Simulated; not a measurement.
# TlF: where the electrons are, part 2 of 2

Aim: see in TlF how the density differs from that of free atoms, which states sit where, where an added electron goes, where a hole goes and how compression changes the bonding charge. The geometry is as listed and is not relaxed.

DFT PBEsol, scalar-relativistic, plane waves, PAW.

## (6) Removing 0.25 electron a cell

A uniform background keeps the cell neutral, and the atoms stay fixed.

input.yaml reads:

```yaml
crystal:
  lattice:
    - [0.0, 2.7475, 3.04]
    - [2.59, 0.0, 3.04]
    - [2.59, 2.7475, 0.0]
  atoms:
    - { symbol: Tl, position: [0.0, 0.0, 0.0] }
    - { symbol: F, position: [0.5, 0.5, 0.5] }
total_charge: 0.25
basis:
  ecutwfc: 420
  fft_grid_basis: typed
kpoints:
  mp_grid: { grid: [10, 10, 10] }
hamiltonian:
  xc: pbesol
scf:
  occupations: { method: gaussian, width: 0.05 }
output:
  forces: true
  stress: true
  eigenvalues: true
  bader: true
  write_density: true
  volumetric_format: npy
```

Command:

```bash
> dft run input.yaml --threads 1 --pin off --max-ram 2560MiB --backend cpu --events-out ev --progress --plain --runs-dir out
```

Standard output (excerpt; [...] marks lines left out):

```text
Warning: RAYON_NUM_THREADS=1 ignored (pool sized by the plan → 1); use --threads N
[...]
Pseudopotentials: kind: paw
Pseudopotential: Tl, paw, valence charge 13, recommended cutoff 420 eV (normal), Tl.paw
Pseudopotential: F, paw, valence charge 7, recommended cutoff 420 eV (normal), F.paw
Functional definition: PBEsol
[...]
Crystal: 2 atoms, lattice volume = 43.265 Å³
Basis set: ecut = 420 eV, 831 PW (Γ), exchange–correlation on 60×54×54 points (8 copies of the dense FFT grid, shifted against one another)
Bands: 14, of which v1, the nominal top of the filled ones, is band 10 counted from 1 (9 counted from 0)
Symmetry: 8 space group operations
Space group: Fmmm (ITA 69), of the structure as read, at distance tolerance 3.5e-5 Å
k-points: 171 of 1000
[...]
SCF iter   1: F=—  HF=-12097.847488 eV  |F-HF|=—  |Δ(HF+E_count)|=         —  Δρ=2.13e-2  dr2=1.58e-1  ethr=1.77e-3  ⟨swp⟩=6.0  Hψ=13290  notcnv=0
[...]
SCF converged after 7 iterations
Free energy (F): -12097.774816 eV
[...]
E sigma→0 (E₀):  -12097.774211 eV
Entropy (-TS):   -0.001209 eV (-0.604 meV/atom)
Fermi energy:    4.928479 eV
[...]
--- Forces (eV/Å), atoms counted from 1 ---
  atom   1  Tl     0.00000000    -0.00000000     0.00000000
  atom   2  F      0.00000000    -0.00000000     0.00000000
[...]
--- Stress (GPa, compression-positive) ---
        0.287923      -0.000000       0.000000
       -0.000000      -0.930081       0.000000
        0.000000       0.000000      -1.410534
  P = ⅓ Tr σ = -0.6842 GPa (-6.842 kbar)
--- Band table (eV; the first three rows and the last of 171) ---
  k-point 0: bands = ["-15.9874", "-4.1026", "-4.0378", "-4.0283", "-4.0236", "-3.8685", "0.5539", "2.1767", "2.4345", "2.6591", "14.2769", "15.4849", "16.2614", "17.8389"]
[...]
--- Bader charges: 2 sites ---
  site symbol  charge [e]  shift [e]
     0     Tl      0.9558     0.0000
     1      F     -0.7058     0.0000
  estimated error of the sums over rays = 2.6e-4 e
```

It took 18 s on 1 thread of Intel Xeon 6975P-C (Granite Rapids), shared host; peak memory 0.4 GiB.

Change of density for each electron removed.

Density after less before, for each carrier, in a lattice plane of the grid's cell (edges 4.10 and 3.78 Å, at 0.000 of the third edge), which holds Tl.

Ten even steps from '0' (-59.08 × 10⁻³ per Å³) to '9' (166.50 × 10⁻³ per Å³):
```
886421001112222111000136
454321000111222211100012
122210000111222221110000
000000000111222222111000
000000001111222222211110
100000011111222222222111
111111111112222222222211
211111111122222222222222
222222222222222222222222
222222222222222111111111
111222222222221111111111
111122222222211111000000
001111222222211110000000
000011122222211100000000
100001112222211100001222
421000111222211100012345
863100011122221110012468
985310001122222110001358
```
Columns run along the first of these edges and rows up along the second, over one cell in 24 and 18 even steps from the bottom left corner. Atoms in the plane (fractional): Tl at (0.00, 0.00).

*Where does the doped charge go?*

In space (atomic cells sized by Bader volumes, not orbital character) the change of density that the hole brings, screening included, divides as Tl about 65 % and F about 35 %; this need not match the band edge's orbital character. Outside the cores it is densest at the edge of the F core regions. There is almost no counter-flow of charge.

## (7) The cell at 85 % of its volume

Fractional coordinates and the k mesh are kept.

input.yaml reads:

```yaml
crystal:
  lattice:
    - [0.0, 2.6026194817, 2.879695441]
    - [2.4534247343, 0.0, 2.879695441]
    - [2.4534247343, 2.6026194817, 0.0]
  atoms:
    - { symbol: Tl, position: [0.0, 0.0, 0.0] }
    - { symbol: F, position: [0.5, 0.5, 0.5] }
basis:
  ecutwfc: 420
  fft_grid_basis: typed
kpoints:
  mp_grid: { grid: [10, 10, 10] }
hamiltonian:
  xc: pbesol
scf:
  occupations: { method: gaussian, width: 0.05 }
output:
  forces: true
  stress: true
  eigenvalues: true
  bader: true
  write_density: true
  volumetric_format: npy
  elf: true
```

Command:

```bash
> dft run input.yaml --threads 1 --pin off --max-ram 2560MiB --backend cpu --events-out ev --progress --plain --runs-dir out
```

Standard output:

```text
Warning: RAYON_NUM_THREADS=1 ignored (pool sized by the plan → 1); use --threads N
Engine: dft, x86_64-unknown-linux-gnu
Pseudopotentials: kind: paw
Pseudopotential: Tl, paw, valence charge 13, recommended cutoff 420 eV (normal), Tl.paw
Pseudopotential: F, paw, valence charge 7, recommended cutoff 420 eV (normal), F.paw
Functional definition: PBEsol
  exchange = pbesol_x
  correlation = pbesol_c
Crystal: 2 atoms, lattice volume = 36.776 Å³
Basis set: ecut = 420 eV, 717 PW (Γ), exchange–correlation on 54×54×48 points (8 copies of the dense FFT grid, shifted against one another)
Bands: 14, of which v1, the nominal top of the filled ones, is band 10 counted from 1 (9 counted from 0)
Symmetry: 8 space group operations
Space group: Fmmm (ITA 69), of the structure as read, at distance tolerance 3.3e-5 Å
k-points: 171 of 1000
Non-local potential: Tl, projectors of the file, l = 0: 2, l = 1: 2, l = 2: 2, l = 3: 1
Non-local potential: F, projectors of the file, l = 0: 2, l = 1: 2, l = 2: 1
PAW form: soft (Blöchl's): semilocal exchange-correlation on the pseudo side does not see the compensation charge
PAW frozen core: Tl, regenerated for the run's functional, and the local potential with it (the file was generated under x = pbe(κ = 0.804, μ = 0.2195149727645171), c = pbe(β = 0.06672455060314922))
PAW frozen core: F, regenerated for the run's functional, and the local potential with it (the file was generated under x = pbe(κ = 0.804, μ = 0.2195149727645171), c = pbe(β = 0.06672455060314922))
PAW one-centre angular grid: Tl, 590 points (default); XC on 64 Gauss nodes
PAW one-centre angular grid: F, 110 points (default); XC on 64 Gauss nodes
Initial density: superposition of atomic densities (neutral atoms: chi_scale 0, normalization atom), corrected by the library's trained network
Initial wavefunctions: pseudopotential atomic-orbital guess
Functional: x = pbesol(κ = 0.804, μ = 0.12345679012345678), c = pbesol(β = 0.046)
SCF iter   1: F=—  HF=-12096.298838 eV  |F-HF|=—  |Δ(HF+E_count)|=         —  Δρ=1.24e-2  dr2=3.86e-2  ethr=1.77e-3  ⟨swp⟩=6.0  Hψ=13510  notcnv=0
preconditioner: auto → none  [insulator: Δε(μ)=0.987 eV  Ē_g=16.006 eV  σ=0.050 eV  W_gap=1.00  n_scr=12 (ndim 8)  ℏωp=27.4 eV  f_vac=0.009  D(μ)=0.00/eV (n_scr^D=0)  ε∞_Penn≈3.9]
SCF iter   2: F=—  HF=-12096.287878 eV  |F-HF|=—  |Δ(HF+E_count)|=   1.10e-2  Δρ=2.71e-3  dr2=2.57e-3  ethr=1.93e-4  ⟨swp⟩=3.0  Hψ=6037  notcnv=0
SCF iter   3: F=—  HF=-12096.287362 eV  |F-HF|=—  |Δ(HF+E_count)|=   5.15e-4  Δρ=5.66e-4  dr2=9.75e-5  ethr=1.28e-5  ⟨swp⟩=2.0  Hψ=2905  notcnv=0
SCF iter   4: F=—  HF=-12096.287356 eV  |F-HF|=—  |Δ(HF+E_count)|=   6.52e-6  Δρ=1.31e-4  dr2=6.23e-6  ethr=4.88e-7  ⟨swp⟩=2.0  Hψ=3928  notcnv=0
iter 5 did not close the SCF: its close was put off for the readings that it lacked (scf_convergence_deferred on its scf_iter line)
SCF iter   5: F=-12096.287355 eV  HF=-12096.287355 eV  |F-HF|=4.58e-8  |Δ(HF+E_count)|=   6.46e-7  Δρ=1.72e-5  dr2=3.91e-8  ethr=3.12e-8  ⟨swp⟩=2.8  Hψ=3841  notcnv=0
SCF iter   6: F=-12096.287355 eV  HF=-12096.287355 eV  |F-HF|=2.95e-10  |Δ(HF+E_count)|=   5.22e-8  Δρ=1.60e-6  dr2=4.19e-10  ethr=1.95e-10  ⟨swp⟩=2.0  Hψ=8358  notcnv=0
SCF 1 converged in 6 iterations: F = -12096.287355 eV  dr2 = 4.19e-10
SCF converged after 6 iterations
Free energy (F): -12096.287355 eV
Harris-Foulkes:  -12096.287355 eV  (|F-HF|=2.95e-10)
Internal energy: -12096.287355 eV  (E = F + TS)
E sigma→0 (E₀):  -12096.287355 eV
Fermi energy:    8.657622 eV
--- Per-component energies (eV) ---
  E_band       = -13.316741
  E_kinetic    = 540.449788
  E_local      = -1411.192359  (includes V_loc(G=0)·N_el)
  E_nonlocal   = 394.199098
  E_hartree    = 522.335311
  E_xc         = -309.066792
  E_vxc        = -245.447915  (∫ρ·V_xc dr)
  E_paw        = -10208.970993  (= ΣΔE_a)
  E_vpaw       = -335.998062  (= ΣTr[D̂ρ^β])
  E_aug_tail   = 0.002048  (compensation charges beyond the density's cutoff)
  E_ewald      = -1624.124164
  E_core_change = 0.080708  (= ΣΔE_core)
  E_smearing   = -0.000000  (= −TS)
  E_closure    = 0.000000  (closes the sum)
  Σ components = -12096.287355   (vs F -12096.287355, Δ=0.00e0)
--- Forces (eV/Å), atoms counted from 1 ---
  atom   1  Tl     0.00000000     0.00000000     0.00000000
  atom   2  F      0.00000000     0.00000000    -0.00000000
  max |Σ_I F_I| component: 4.73e-29 eV/Å
--- Stress (GPa, compression-positive) ---
       18.734691      -0.000000       0.000000
       -0.000000       9.974501       0.000000
        0.000000       0.000000       2.221524
  P = ⅓ Tr σ = 10.3102 GPa (103.102 kbar)
--- Band table (eV; the first three rows and the last of 171) ---
  k-point 0: bands = ["-14.3487", "-2.0427", "-1.9271", "-1.9035", "-1.9004", "-1.6850", "2.2494", "3.8967", "4.1493", "4.3691", "17.4345", "19.0107", "19.8215", "20.0480"]
  k-point 1: bands = ["-14.3344", "-2.0313", "-1.9345", "-1.8999", "-1.8968", "-1.7241", "2.0545", "4.0765", "4.2900", "4.5061", "16.4718", "17.9761", "19.1778", "19.6086"]
  k-point 2: bands = ["-14.2967", "-2.0405", "-1.9810", "-1.8937", "-1.8470", "-1.8033", "1.7647", "4.3049", "4.3945", "5.2142", "14.3400", "16.6394", "18.2688", "19.3402"]
  k-point 170: bands = ["-14.2576", "-2.1636", "-1.8036", "-1.7015", "-1.6391", "-1.6077", "2.8914", "3.5915", "3.9042", "4.9411", "10.7334", "16.0241", "16.4727", "17.5127"]
--- Bader charges: 2 sites ---
  site symbol  charge [e]  shift [e]
     0     Tl      0.7903     0.0001
     1      F     -0.7903     0.0001
  estimated error of the sums over rays = 2.9e-4 e
```

Wall time 20 s (1 thread of Intel Xeon 6975P-C (Granite Rapids), shared host); peak memory 0.39 GiB.

Deformation density at this volume.

Deformation density in a lattice plane of the grid's cell (edges 3.88 and 3.58 Å, at 0.000 of the third edge), which holds Tl.

Values in 10⁻³ e/Å³, 12 rows by 12 columns:
```
-20.56 -25.30 -12.87  -5.63 -14.17 -16.37 -14.55 -14.67 -16.25 -12.99  -3.58  -9.83
 -2.60  -5.57  -5.52  -4.82 -13.08 -16.25 -14.21 -13.28 -14.60 -15.78 -10.38  -1.28
 -0.97   1.59  -0.16  -5.58 -13.62 -16.22 -14.09 -12.39 -12.75 -14.67 -15.91 -10.89
-13.92  -9.70  -8.97 -11.93 -15.73 -16.41 -14.23 -12.47 -11.98 -13.04 -15 -16.30
-16.72 -16.34 -15.61 -15.72 -16.28 -16 -14.62 -13.42 -12.93 -13.14 -14.21 -15.69
-15.81 -15.66 -15.19 -14.88 -14.78 -14.73 -14.98 -14.73 -14.78 -14.88 -15.19 -15.66
-16.72 -15.69 -14.21 -13.14 -12.93 -13.42 -14.62 -16 -16.28 -15.72 -15.61 -16.34
-13.92 -16.30 -15 -13.04 -11.98 -12.47 -14.23 -16.41 -15.73 -11.93  -8.97  -9.70
 -0.97 -10.89 -15.91 -14.67 -12.75 -12.39 -14.09 -16.22 -13.62  -5.58  -0.16   1.59
 -2.60  -1.28 -10.38 -15.78 -14.60 -13.28 -14.21 -16.25 -13.08  -4.82  -5.52  -5.57
-20.56  -9.83  -3.58 -12.99 -16.25 -14.67 -14.55 -16.37 -14.17  -5.63 -12.87 -25.30
-34.06 -29.68  -7.20  -7.44 -16.10 -16.03 -14.88 -16.03 -16.10  -7.44  -7.20 -29.68
```
Columns run along the first of these edges and rows up along the second, over one cell in 12 and 12 even steps from the bottom left corner. Atoms in the plane (fractional): Tl at (0.00, 0.00).

- F–Tl (2.45 Å): Δρ is about zero at the midpoint: little charge gathers at the midpoint.
- The rearranged charge, half the integral of |Δρ|, is about 0.17 e an atom.
- Bader charges: Tl +0.79 and F −0.79 e.

## (8) Results

What follows sums up all 2 parts.

```
                         quantity                                             value
                  gap on the mesh                                           1.81 eV
                         pressure                                           0.7 GPa
                    Bader charges                               Tl +0.80, F -0.80 e
      the top of the valence band                      F 2p (55 %) and Tl 6s (40 %)
the bottom of the conduction band                                      Tl 6p (85 %)
                   at 85 % volume  10.3 GPa, gap 1.12 eV, Bader Tl +0.79, F -0.79 e
```

In words: F–Tl (2.59 Å): Δρ is about zero at the midpoint: little charge gathers at the midpoint. F–Tl (2.75 Å): Δρ is about zero at the midpoint, so little bond charge builds up halfway. In space (atomic cells sized by Bader volumes, not orbital character) the change of density that the added electron brings, screening included, divides as Tl about 80 % and F about 20 %; this need not match the band edge's orbital character. In space (atomic cells sized by Bader volumes, not orbital character) the change of density that the hole brings, screening included, divides as Tl about 65 % and F about 35 %; this need not match the band edge's orbital character. Spin-orbit coupling is left out, which matters for the bands of Tl.

The gaps are Kohn-Sham values of a semilocal functional, not quasiparticle or optical gaps. Such gaps usually fall short of the measured ones; spin-orbit coupling, left out here, narrows gaps with Tl, so the two errors partly cancel.
